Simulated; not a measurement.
**CdS: stress in a strained cell**

Aim: deform CdS (equal xx and yy strain of -1 %) and compute stress, forces and field gradients with LAPW, PAW and all-electron datasets made for the crystal.

Program: an electronic-structure code. Level of theory: DFT LDA, scalar-relativistic. These are calculated values, not measurements.

### Step 1. Starting point

It takes space group P6_3mc (No. 186, hexagonal). The conventional cell has a = 4.135 Å, b = 4.135 Å, c = 6.749 Å, α = 90.00°, β = 90.00°, γ = 120.00°. Cd (site symmetry 3m) is surrounded by 4 S at 2.51 to 2.60 Å. S (site symmetry 3m) is surrounded by 4 Cd at 2.51 to 2.60 Å.

Structure file:

```xyz
4
Lattice="4.1348 0.0000 0.0000 -2.0674 3.5808 0.0000 0.0000 0.0000 6.7490" Properties=species:S:1:pos:R:3 pbc="T T T"
Cd    0.0000    2.3872    0.0000
Cd    2.0674    1.1936    3.3745
S     0.0000    2.3872    2.5984
S     2.0674    1.1936    5.9729
```

Atoms are numbered in the order of the input: Cd1, Cd2, S3, S4.

### Step 2. The deformed structure

Space group P6_3mc before, P6_3mc after.

### Step 3. All-electron LAPW

Contents of input.yaml:

```yaml
crystal:
  lattice:
    - [4.0934512114, 0.0, 0.0]
    - [-2.0467256057, 3.5450327382, 0.0]
    - [0.0, 0.0, 6.749]
  atoms:
    - { symbol: Cd, position: [0.3333333333, 0.6666666667, 0.0] }
    - { symbol: Cd, position: [0.6666666667, 0.3333333333, 0.5] }
    - { symbol: S, position: [0.3333333333, 0.6666666667, 0.385] }
    - { symbol: S, position: [0.6666666667, 0.3333333333, 0.885] }
kpoints:
  mp_grid: { grid: [8, 8, 4] }
  band_path:
    path:
      - [0.0, 0.0, 0.0]
      - [0.5, 0.0, 0.0]
      - [0.3333333333, 0.3333333333, 0.0]
      - [0.0, 0.0, 0.0]
      - [0.0, 0.0, 0.5]
      - [0.5, 0.0, 0.5]
      - [0.3333333333, 0.3333333333, 0.5]
      - [0.0, 0.0, 0.5]
      - [0.5, 0.0, 0.5]
    npoints: 5
scf:
  occupations: { method: fermi_dirac, width: 0.02 }
hamiltonian:
  xc: lda
  pseudopotentials: { kind: all_electron, lapw: { basis_error: 0.001 } }
output:
  forces: true
  stress: true
  eigenvalues: true
```

Command:

```console
$ dft run input.yaml --threads 1 --pin off --max-ram 4096MiB --backend cpu --events-out ev --progress --plain --runs-dir out
```

Log, cut to the lines that bear on the results:

```text
LAPW: plane waves up to 8.195 Å⁻¹, error target 1.0e-3 eV per atom; small_component_spin mean_spin; S in spheres of 1.081 Å, 14 of its electrons in bands, Dirac shells []; Cd in spheres of 1.407 Å, 20 of its electrons in bands, Dirac shells []
[...]
Pseudopotentials: kind: all_electron
Pseudopotential: Cd, LAPW, valence charge 20, Koelling and Harmon's equation, gaussian nucleus
Pseudopotential: S, LAPW, valence charge 14, Koelling and Harmon's equation, gaussian nucleus
Functional definition: SPW92
[...]
Crystal: 4 atoms, lattice volume = 97.938 Å³
Basis set: ecut = 255.88508267290877 eV, 917 PW (Γ), exchange–correlation at level 2
Bands: 41, of which v1, the nominal top of the filled ones, is band 34 counted from 1 (33 counted from 0)
Symmetry: 12 space group operations
Space group: P63mc (ITA 186), of the structure as read, at distance tolerance 4.6e-5 Å
k-points: 30 of 256 (time reversal used)
[...]
SCF iter   1: F=—  HF=-325861.938289 eV  |F-HF|=—  |Δ(HF+E_count)|=         —  Δρ=3.63e-2  dr2=2.54e0  ethr=3.73e-3  ⟨swp⟩=2.0  Hψ=8380  notcnv=0
[...]
the basis was enlarged: its passes take 3.4 MiB over the memory plan, 1 of 1 planned eigensolver slots
[...]
SCF iter   9: F=-325860.904649 eV  HF=-325860.904649 eV  |F-HF|=9.55e-9  |Δ(HF+E_count)|=   7.02e-8  Δρ=2.31e-6  dr2=1.07e-8  ethr=3.36e-10  ⟨swp⟩=3.0  Hψ=3430  notcnv=0
[...]
the search or the solves at the SCF's close seem to have found levels that the self-consistency loop had missed (the run counts 1). By its estimate they hold under 1e-12 electrons; where the run keeps them, the occupations were computed again with them
NSCF: frozen V_eff on 41 k-points
SCF converged after 9 iterations
Free energy (F): -325860.904649 eV
[...]
E sigma→0 (E₀):  -325860.904649 eV
Fermi energy:    8.169597 eV
[...]
--- Forces (eV/Å), atoms counted from 1 ---
  atom   1  Cd    -0.00000000    -0.00000000     0.31099520
  atom   2  Cd     0.00000000     0.00000000     0.31099520
  atom   3  S     -0.00000000    -0.00000000    -0.31099150
  atom   4  S      0.00000000     0.00000000    -0.31099150
[...]
--- Stress (GPa, compression-positive) ---
       -0.447308       0.000000      -0.000000
        0.000000      -0.447308       0.000000
       -0.000000       0.000000      -3.457399
  P = ⅓ Tr σ = -1.4507 GPa (-14.507 kbar)
--- Band table (eV; the first three rows and the last of 30) ---
[...]
```

Wall time 60 s (1 thread of Arm Neoverse V2, shared host); peak memory 0.4 GiB.

In short: pressure -1.45 GPa; gap 0.98 eV, direct at Γ; largest force 0.311 eV/Å.

### Step 4. PAW on the default files

Contents of input.yaml:

```yaml
crystal:
  lattice:
    - [4.0934512114, 0.0, 0.0]
    - [-2.0467256057, 3.5450327382, 0.0]
    - [0.0, 0.0, 6.749]
  atoms:
    - { symbol: Cd, position: [0.3333333333, 0.6666666667, 0.0] }
    - { symbol: Cd, position: [0.6666666667, 0.3333333333, 0.5] }
    - { symbol: S, position: [0.3333333333, 0.6666666667, 0.385] }
    - { symbol: S, position: [0.6666666667, 0.3333333333, 0.885] }
kpoints:
  mp_grid: { grid: [8, 8, 4] }
scf:
  occupations: { method: fermi_dirac, width: 0.02 }
hamiltonian:
  xc: lda
  pseudopotentials: { kind: paw }
output:
  forces: true
  stress: true
  eigenvalues: true
  efg: { contact_densities: true }
```

Command:

```console
$ dft run input.yaml --threads 1 --pin off --max-ram 4096MiB --backend cpu --events-out ev --progress --plain --runs-dir out
```

Log:

```text
Cd: output.efg is read without spin–orbit coupling, which moves field gradients at and beside such atoms by some per cent and up to a factor of two; PAW files take it under magnetization.noncollinear and magnetization.spin_orbit
Engine: dft
Pseudopotentials: kind: paw
Pseudopotential: Cd, paw, valence charge 20, recommended cutoff 420 eV (normal)
Pseudopotential: S, paw, valence charge 6, recommended cutoff 420 eV (normal)
[... 1 set-up line as earlier in the session ...]
  exchange = slater_x
  correlation = pw_c
Crystal: 4 atoms, lattice volume = 97.938 Å³
Basis set: ecut = 420 eV, 1919 PW (Γ)
Bands: 32, of which v1, the nominal top of the filled ones, is band 26 counted from 1 (25 counted from 0)
[... 2 set-up lines as earlier in the session ...]
k-points: 30 of 256 (time reversal used)
Non-local potential: Cd, projectors of the file, l = 0: 3, l = 1: 2, l = 2: 2, l = 3: 1
Non-local potential: S, projectors of the file, l = 0: 2, l = 1: 2, l = 2: 2
PAW form: soft (Blöchl's): semilocal exchange-correlation on the pseudo side does not see the compensation charge
PAW frozen core: Cd, regenerated for the run's functional, and the local potential with it (the file was generated under x = pbe(κ = 0.804, μ = 0.2195149727645171), c = pbe(β = 0.06672455060314922))
PAW frozen core: S, regenerated for the run's functional, and the local potential with it (the file was generated under x = pbe(κ = 0.804, μ = 0.2195149727645171), c = pbe(β = 0.06672455060314922))
PAW one-centre angular grid: Cd, 590 points (default); XC on 64 Gauss nodes
PAW one-centre angular grid: S, 110 points (default); XC on 64 Gauss nodes
Initial density: superposition of atomic densities (neutral atoms: chi_scale 0, normalization atom), corrected by the library's trained network
Initial wavefunctions: pseudopotential atomic-orbital guess
Functional: x = slater, c = lda
SCF iter   1: F=—  HF=-17977.274345 eV  |F-HF|=—  |Δ(HF+E_count)|=         —  Δρ=8.34e-3  dr2=6.59e-2  ethr=1.77e-3  ⟨swp⟩=6.3  Hψ=3963  notcnv=0
preconditioner: auto → Resta (q_TF=auto, 2.455 Å⁻¹)  ε∞=4.8  [insulator: Δε(μ)=0.884 eV  Ē_g=11.495 eV  σ=0.020 eV  W_gap=1.00  n_scr=22 (ndim 8)  ℏωp=22.5 eV  f_vac=0.124  D(μ)=0.00/eV (n_scr^D=0)  ε∞_Penn≈4.8]
SCF iter   2: F=—  HF=-17977.256801 eV  |F-HF|=—  |Δ(HF+E_count)|=   1.75e-2  Δρ=3.44e-3  dr2=1.23e-2  ethr=1.27e-4  ⟨swp⟩=3.0  Hψ=1901  notcnv=0  defer=53
SCF iter   3: F=—  HF=-17977.253185 eV  |F-HF|=—  |Δ(HF+E_count)|=   3.62e-3  Δρ=9.59e-4  dr2=8.00e-4  ethr=2.36e-5  ⟨swp⟩=2.0  Hψ=1211  notcnv=0  defer=23
automatic band count: iteration 3 solves 31 bands in place of 32: the levels show a gap, and the empty bands left out lie too high to hold charge; the band table lists the bands solved (type scf.n_extra_bands for more)
SCF iter   4: F=—  HF=-17977.253042 eV  |F-HF|=—  |Δ(HF+E_count)|=   1.43e-4  Δρ=2.68e-4  dr2=8.96e-5  ethr=1.54e-6  ⟨swp⟩=2.3  Hψ=1475  notcnv=0  defer=23
SCF iter   5: F=—  HF=-17977.253079 eV  |F-HF|=—  |Δ(HF+E_count)|=   3.71e-5  Δρ=7.41e-5  dr2=6.83e-6  ethr=1.72e-7  ⟨swp⟩=2.8  Hψ=1619  notcnv=0  defer=23
SCF iter   6: F=—  HF=-17977.253083 eV  |F-HF|=—  |Δ(HF+E_count)|=   3.74e-6  Δρ=1.26e-5  dr2=2.53e-7  ethr=1.31e-8  ⟨swp⟩=2.1  Hψ=1035  notcnv=0  defer=23
SCF iter   7: F=-17977.253083 eV  HF=-17977.253083 eV  |F-HF|=4.69e-9  |Δ(HF+E_count)|=   1.81e-7  Δρ=3.15e-6  dr2=1.07e-8  ethr=1.92e-10  ⟨swp⟩=7.2  Hψ=3677  notcnv=0
SCF 1 converged in 7 iterations: F = -17977.253083 eV  dr2 = 1.07e-8
SCF converged after 7 iterations
Free energy (F): -17977.253083 eV
Harris-Foulkes:  -17977.253083 eV  (|F-HF|=4.69e-9)
Internal energy: -17977.253083 eV  (E = F + TS)
E sigma→0 (E₀):  -17977.253083 eV
Fermi energy:    7.316123 eV
--- Per-component energies (eV) ---
  E_band       = -1019.823733
  E_kinetic    = 1224.459801
  E_local      = -8009.457656  (includes V_loc(G=0)·N_el)
  E_nonlocal   = 140.881583
  E_hartree    = 3667.987351
  E_xc         = -543.180903
  E_vxc        = -617.794158  (∫ρ·V_xc dr)
  E_paw        = -9032.601154  (= ΣΔE_a)
  E_vpaw       = -1093.885554  (= ΣTr[D̂ρ^β])
  E_aug_tail   = 0.000026  (compensation charges beyond the density's cutoff)
  E_ewald      = -5427.181663
  E_core_change = 1.839533  (= ΣΔE_core)
  E_smearing   = -0.000000  (= −TS)
  E_closure    = 0.000000  (closes the sum)
  Σ components = -17977.253083   (vs F -17977.253083, Δ=0.00e0)
--- Forces (eV/Å), atoms counted from 1 ---
  atom   1  Cd     0.00000000     0.00000000     0.31055397
  atom   2  Cd     0.00000000    -0.00000000     0.31055397
  atom   3  S      0.00000000     0.00000000    -0.31055446
  atom   4  S     -0.00000000    -0.00000000    -0.31055446
  max |Σ_I F_I| component: 9.81e-7 eV/Å
--- Stress (GPa, compression-positive) ---
       -0.471901       0.000000      -0.000000
        0.000000      -0.471901       0.000000
       -0.000000       0.000000      -3.478101
  P = ⅓ Tr σ = -1.4740 GPa (-14.740 kbar)
--- PAW observables at the nuclei: V_zz in 10²¹ V/m², potentials from the cell's mean, atoms counted from 1 ---
  atom   1  Cd V_zz =    +3.867563   η = 0.0000   by run symmetry: allowed
            electrostatic potential = -7704.044823 V   contact ρ = 1031719.863095 e/Å³
  atom   2  Cd V_zz =    +3.867563   η = 0.0000   by run symmetry: allowed
            electrostatic potential = -7704.044823 V   contact ρ = 1031719.863095 e/Å³
  atom   3  S  V_zz =    -0.573962   η = 0.0000   by run symmetry: allowed
            electrostatic potential = -1633.819576 V   contact ρ = 19603.315065 e/Å³
  atom   4  S  V_zz =    -0.573962   η = 0.0000   by run symmetry: allowed
            electrostatic potential = -1633.819576 V   contact ρ = 19603.315065 e/Å³
--- Band table (eV; the first three rows and the last of 30) ---
  k-point 0: bands = ["-94.3379", "-94.3379", "-55.4888", "-55.4882", "-55.4881", "-55.4881", "-55.4880", "-55.4880", "-5.6506", "-5.2121", "-1.0104", "-1.0104", "-0.9409", "-0.9409", "-0.9200", "-0.5295", "-0.5295", "-0.4340", "-0.4340", "-0.0786", "2.3674", "6.1036", "6.1036", "6.7432", "6.8196", "6.8196", "7.7983", "9.3598", "13.1324", "13.1324", "13.2587"]
  k-point 1: bands = ["-94.3379", "-94.3379", "-55.4887", "-55.4883", "-55.4881", "-55.4881", "-55.4880", "-55.4880", "-5.5854", "-5.2744", "-1.0030", "-1.0030", "-0.9540", "-0.9540", "-0.8753", "-0.5130", "-0.5130", "-0.4455", "-0.4455", "-0.3455", "2.9814", "5.7025", "6.2026", "6.2026", "6.7084", "6.7084", "8.7203", "9.4383", "12.7818", "13.2012", "13.2012"]
  k-point 2: bands = ["-94.3379", "-94.3379", "-55.4885", "-55.4885", "-55.4881", "-55.4881", "-55.4881", "-55.4881", "-5.4285", "-5.4285", "-0.9813", "-0.9813", "-0.9813", "-0.9813", "-0.6985", "-0.6985", "-0.4767", "-0.4767", "-0.4767", "-0.4767", "4.2700", "4.2700", "6.4495", "6.4495", "6.4495", "6.4495", "9.4478", "9.4478", "12.6860", "12.6860", "13.4715"]
  k-point 29: bands = ["-94.3379", "-94.3379", "-55.4887", "-55.4887", "-55.4884", "-55.4884", "-55.4883", "-55.4883", "-5.0765", "-5.0765", "-0.7773", "-0.7773", "-0.7575", "-0.7575", "-0.5514", "-0.5514", "-0.4970", "-0.4970", "0.0685", "0.0685", "2.5682", "2.5682", "4.3202", "4.3202", "5.6398", "5.6398", "10.8987", "10.8987", "12.6615", "12.6615", "13.2307"]
```

It took 7.8 s on 1 thread of Arm Neoverse V2, shared host; peak memory 0.37 GiB.

In short: pressure -1.47 GPa; gap on the k mesh 0.98 eV; largest force 0.311 eV/Å; Vzz Cd1 3.87 (η = 0.00), S3 -0.57 (η = 0.00) (10²¹ V/m²).

### Step 5. Datasets made for this crystal

input.yaml, as its differences from that of step 4:

```diff
@@ -16,3 +16,3 @@
   xc: lda
-  pseudopotentials: { kind: paw }
+  pseudopotentials: { kind: all_electron, datasets: crystal }
 output:
```

Command:

```console
$ dft run input.yaml --threads 1 --pin off --max-ram 4096MiB --backend cpu --events-out ev --progress --plain --runs-dir out
```

Log:

```text
hamiltonian.pseudopotentials.datasets: crystal makes datasets for this crystal and solves the spheres of its atoms anew in each pass: cutoff 260.0 eV, the density's 1040.0 eV; for an error of 0.50 meV an atom under PBE, 2.0 meV for the cell; an energy difference from a run of another recipe may be off by several times the error for the cell, under r2SCAN by more, where some 0.1 meV an atom stays at smaller errors; S in spheres of 1.111 Å, 6 of its electrons in bands; Cd in spheres of 1.371 Å, 12 of its electrons in bands, 8 on its site; only band paths and densities of states list, in semicore columns, the levels of the semicore shells that are solved separately: 4s of Cd, 4p of Cd
Cd: output.efg is read without spin–orbit coupling, which moves field gradients at and beside such atoms by some per cent and up to a factor of two; PAW files take it under magnetization.noncollinear and magnetization.spin_orbit
[... 2 set-up lines as earlier in the session ...]
Pseudopotential: Cd, paw, valence charge 20, recommended cutoff 260 eV (normal), Koelling and Harmon's equation, gaussian nucleus
Pseudopotential: S, paw, valence charge 6, recommended cutoff 260 eV (normal), Koelling and Harmon's equation, gaussian nucleus
[... 3 set-up lines as earlier in the session ...]
Crystal: 4 atoms, lattice volume = 97.938 Å³
Basis set: ecut = 260 eV, 953 PW (Γ)
Bands: 22, of which v1, the nominal top of the filled ones, is band 18 counted from 1 (17 counted from 0)
[... 2 set-up lines as earlier in the session ...]
k-points: 30 of 256 (time reversal used)
Non-local potential: Cd, projectors of the file, l = 0: 1, l = 1: 1, l = 2: 2
Non-local potential: S, projectors of the file, l = 0: 1, l = 1: 1, l = 2: 2
[... 1 set-up line as earlier in the session ...]
PAW one-centre angular grid: Cd, 590 points (default); XC on its mesh's 1867 points in the sphere
PAW one-centre angular grid: S, 110 points (default); XC on its mesh's 1917 points in the sphere
Initial density: superposition of atomic densities (neutral atoms: chi_scale 0, normalization atom)
[... 2 set-up lines as earlier in the session ...]
iter 1 solved again at ethr=8.46e-3 eV; its pass at ethr=1.00e-1 eV (dr2=3.04e0 eV) is discarded
SCF iter   1: F=—  HF=-325861.962146 eV  |F-HF|=—  |Δ(HF+E_count)|=         —  Δρ=3.83e-2  dr2=2.96e0  ethr=8.46e-3  ⟨swp⟩=2.7  Hψ=3334  notcnv=0
preconditioner: auto → Resta (q_TF=auto, 2.309 Å⁻¹)  ε∞=5.7  [insulator: Δε(μ)=1.483 eV  Ē_g=10.335 eV  σ=0.020 eV  W_gap=1.00  n_scr=22 (ndim 8)  ℏωp=22.5 eV  f_vac=0.019  D(μ)=0.00/eV (n_scr^D=0)  ε∞_Penn≈5.7]
SCF iter   2: F=—  HF=-325861.084689 eV  |F-HF|=—  |Δ(HF+E_count)|=   8.77e-1  Δρ=1.70e-2  dr2=4.57e-1  ethr=8.22e-3  ⟨swp⟩=3.0  Hψ=1514  notcnv=0  defer=1
iter 3 solved again at ethr=8.16e-5 eV; its pass at ethr=1.27e-3 eV (dr2=2.94e-2 eV) is discarded
SCF iter   3: F=—  HF=-325860.910159 eV  |F-HF|=—  |Δ(HF+E_count)|=   1.75e-1  Δρ=5.66e-3  dr2=3.02e-2  ethr=8.16e-5  ⟨swp⟩=3.0  Hψ=3187  notcnv=0  defer=5
SCF iter   4: F=—  HF=-325860.905642 eV  |F-HF|=—  |Δ(HF+E_count)|=   4.52e-3  Δρ=2.58e-3  dr2=5.26e-3  ethr=8.16e-5  ⟨swp⟩=3.2  Hψ=1669  notcnv=0  defer=4
SCF iter   5: F=—  HF=-325860.905946 eV  |F-HF|=—  |Δ(HF+E_count)|=   3.04e-4  Δρ=8.28e-4  dr2=6.51e-4  ethr=1.46e-5  ⟨swp⟩=3.1  Hψ=1689  notcnv=0  defer=4
SCF iter   6: F=—  HF=-325860.906020 eV  |F-HF|=—  |Δ(HF+E_count)|=   7.42e-5  Δρ=4.23e-4  dr2=2.00e-4  ethr=1.81e-6  ⟨swp⟩=2.1  Hψ=1426  notcnv=0  defer=2
SCF iter   7: F=—  HF=-325860.906038 eV  |F-HF|=—  |Δ(HF+E_count)|=   1.82e-5  Δρ=8.17e-5  dr2=7.66e-6  ethr=5.54e-7  ⟨swp⟩=2.1  Hψ=1205  notcnv=0  defer=2
SCF iter   8: F=—  HF=-325860.906046 eV  |F-HF|=—  |Δ(HF+E_count)|=   7.66e-6  Δρ=2.25e-5  dr2=5.77e-7  ethr=2.13e-8  ⟨swp⟩=3.1  Hψ=1510  notcnv=0  defer=2
SCF iter   9: F=-325860.906046 eV  HF=-325860.906046 eV  |F-HF|=1.42e-8  |Δ(HF+E_count)|=   2.50e-7  Δρ=5.42e-6  dr2=3.37e-8  ethr=1.60e-9  ⟨swp⟩=3.1  Hψ=1486  notcnv=0  defer=1
SCF 1 converged in 9 iterations: F = -325860.906043 eV  dr2 = 3.37e-8
  Residual-converged pass: ⟨swp⟩=4.0  Hψ=1696  notcnv=0  max |occ|·‖R‖ = 6.7e-6 eV (tolerance 6.7e-6 eV)  dr2=3.31e-8  dr2_onsite=2.05e-8  max |Δocc| = 2.1e-15
SCF converged after 9 iterations
Free energy (F): -325860.906043 eV
Harris-Foulkes:  -325860.906043 eV  (|F-HF|=1.42e-8)
Internal energy: -325860.906043 eV  (E = F + TS)
E sigma→0 (E₀):  -325860.906043 eV
Past the cutoff: the bands carry plane waves up to 1.75 times it, of which those up to 1.5 times it add -0.000237 eV an atom, each by itself; the spheres take 0.000402 eV an atom off the energy for waves past 1.75 times it
By the cutoff:   a pressure is off by up to 0.007 GPa (1.2 times the spheres' own share and the shells' term, over an atom's volume, and 0.004 GPa: a bound that held against runs at twice the plane waves)
Past the cutoffs: a stress includes 0.0005 GPa for waves and charges beyond them, in addition to the slope of what the spheres take
In the spheres:  the bands' charges fall short by 1.9e-6 e at most (sound up to 1e-3), those of shells solved beside the bands by 1.8e-7 e (sound up to 5e-4)
Fermi energy:    8.169543 eV
--- Per-component energies (eV) ---
  The terms above E_closure are by the made datasets' own strengths, without shells solved beside the bands.
--- Forces (eV/Å), atoms counted from 1 ---
  atom   1  Cd     0.00000000    -0.00000000     0.31101648
  atom   2  Cd     0.00000000    -0.00000000     0.31101648
  atom   3  S      0.00000000     0.00000000    -0.31099887
  atom   4  S     -0.00000000    -0.00000000    -0.31099887
  max |Σ_I F_I| component: 3.52e-5 eV/Å
--- Stress (GPa, compression-positive) ---
       -0.449324       0.000000      -0.000000
        0.000000      -0.449324       0.000000
       -0.000000       0.000000      -3.459447
  P = ⅓ Tr σ = -1.4527 GPa (-14.527 kbar)
  It holds what live shells' own plane waves past their cutoff add
--- PAW observables at the nuclei: V_zz in 10²¹ V/m², potentials from the cell's mean, atoms counted from 1 ---
  atom   1  Cd V_zz =    +3.934880   η = 0.0000   by run symmetry: allowed
            electrostatic potential = -7699.903025 V   contact ρ = 1031676.377554 e/Å³
  atom   2  Cd V_zz =    +3.934880   η = 0.0000   by run symmetry: allowed
            electrostatic potential = -7699.903025 V   contact ρ = 1031676.377554 e/Å³
  atom   3  S  V_zz =    -0.576207   η = 0.0000   by run symmetry: allowed
            electrostatic potential = -1630.560655 V   contact ρ = 19621.094559 e/Å³
  atom   4  S  V_zz =    -0.576207   η = 0.0000   by run symmetry: allowed
            electrostatic potential = -1630.560655 V   contact ρ = 19621.094559 e/Å³
--- Band table (eV; the first three rows and the last of 30) ---
  k-point 0: bands = ["-4.7980", "-4.3592", "-0.1543", "-0.1543", "-0.0848", "-0.0848", "-0.0640", "0.3274", "0.3274", "0.4231", "0.4231", "0.7788", "3.2198", "6.9572", "6.9572", "7.5968", "7.6737", "7.6737", "8.6511", "10.2125"]
  k-point 1: bands = ["-4.7327", "-4.4215", "-0.1470", "-0.1470", "-0.0978", "-0.0978", "-0.0192", "0.3440", "0.3440", "0.4116", "0.4116", "0.5112", "3.8346", "6.5562", "7.0563", "7.0563", "7.5625", "7.5625", "9.5729", "10.2909"]
  k-point 2: bands = ["-4.5757", "-4.5757", "-0.1252", "-0.1252", "-0.1252", "-0.1252", "0.1577", "0.1577", "0.3803", "0.3803", "0.3803", "0.3803", "5.1238", "5.1238", "7.3033", "7.3033", "7.3033", "7.3033", "10.3003", "10.3003"]
  k-point 29: bands = ["-4.2234", "-4.2234", "0.0792", "0.0792", "0.0989", "0.0989", "0.3054", "0.3054", "0.3600", "0.3600", "0.9260", "0.9260", "3.4207", "3.4207", "5.1733", "5.1733", "6.4927", "6.4927", "11.7519", "11.7519"]
```

Run time: 20 s. Hardware: 1 thread of Arm Neoverse V2, shared host; peak memory 0.73 GiB.

This run gives: pressure -1.45 GPa; gap on the k mesh 0.98 eV; largest force 0.311 eV/Å; Vzz Cd1 3.93 (η = 0.00), S3 -0.58 (η = 0.00) (10²¹ V/m²).

### Step 6. Side by side

Stress (GPa, compression positive):

```csv
method,xx,yy,zz,yz,xz,xy
LAPW,-0.45,-0.45,-3.46,0.00,0.00,0.00
PAW,-0.47,-0.47,-3.48,0.00,0.00,0.00
crystal datasets,-0.45,-0.45,-3.46,0.00,0.00,0.00
```

Forces (eV/Å):

```csv
atom,LAPW x,LAPW y,LAPW z,PAW x,PAW y,PAW z,crystal datasets x,crystal datasets y,crystal datasets z
Cd1,0.000,0.000,0.311,0.000,0.000,0.311,0.000,0.000,0.311
Cd2,0.000,0.000,0.311,0.000,0.000,0.311,0.000,0.000,0.311
S3,0.000,0.000,-0.311,0.000,0.000,-0.311,0.000,0.000,-0.311
S4,0.000,0.000,-0.311,0.000,0.000,-0.311,0.000,0.000,-0.311
```

| method | pressure (GPa) | gap on the k mesh (eV) | largest force (eV/Å) | Vzz Cd1 (10²¹ V/m²) | Vzz S3 (10²¹ V/m²) | SCF cycles, by the record's count |
| --- | --- | --- | --- | --- | --- | --- |
| LAPW | -1.45 | 0.98 | 0.311 | – | – | 9 |
| PAW | -1.47 | 0.98 | 0.311 | 3.87 | -0.57 | 7 |
| crystal datasets | -1.45 | 0.98 | 0.311 | 3.93 | -0.58 | 9 |

### Step 7. Outcome

| quantity | value |
| --- | --- |
| pressure | LAPW -1.45, PAW -1.47, crystal datasets -1.45 GPa |
| largest shear or deviatoric stress (LAPW) | 2.01 GPa |

The largest part of the stress beyond the pressure is 2.01 GPa in size, in the zz component; the atoms are carried along and not relaxed. No run of the undeformed cell stands beside it, so pressure and stress hold what the given cell had before the change, as far as its symmetry allows. PAW: stress within 0.03 GPa of LAPW, forces within 1 meV/Å. Crystal datasets: stress within 0.01 GPa of LAPW, forces within 1 meV/Å.
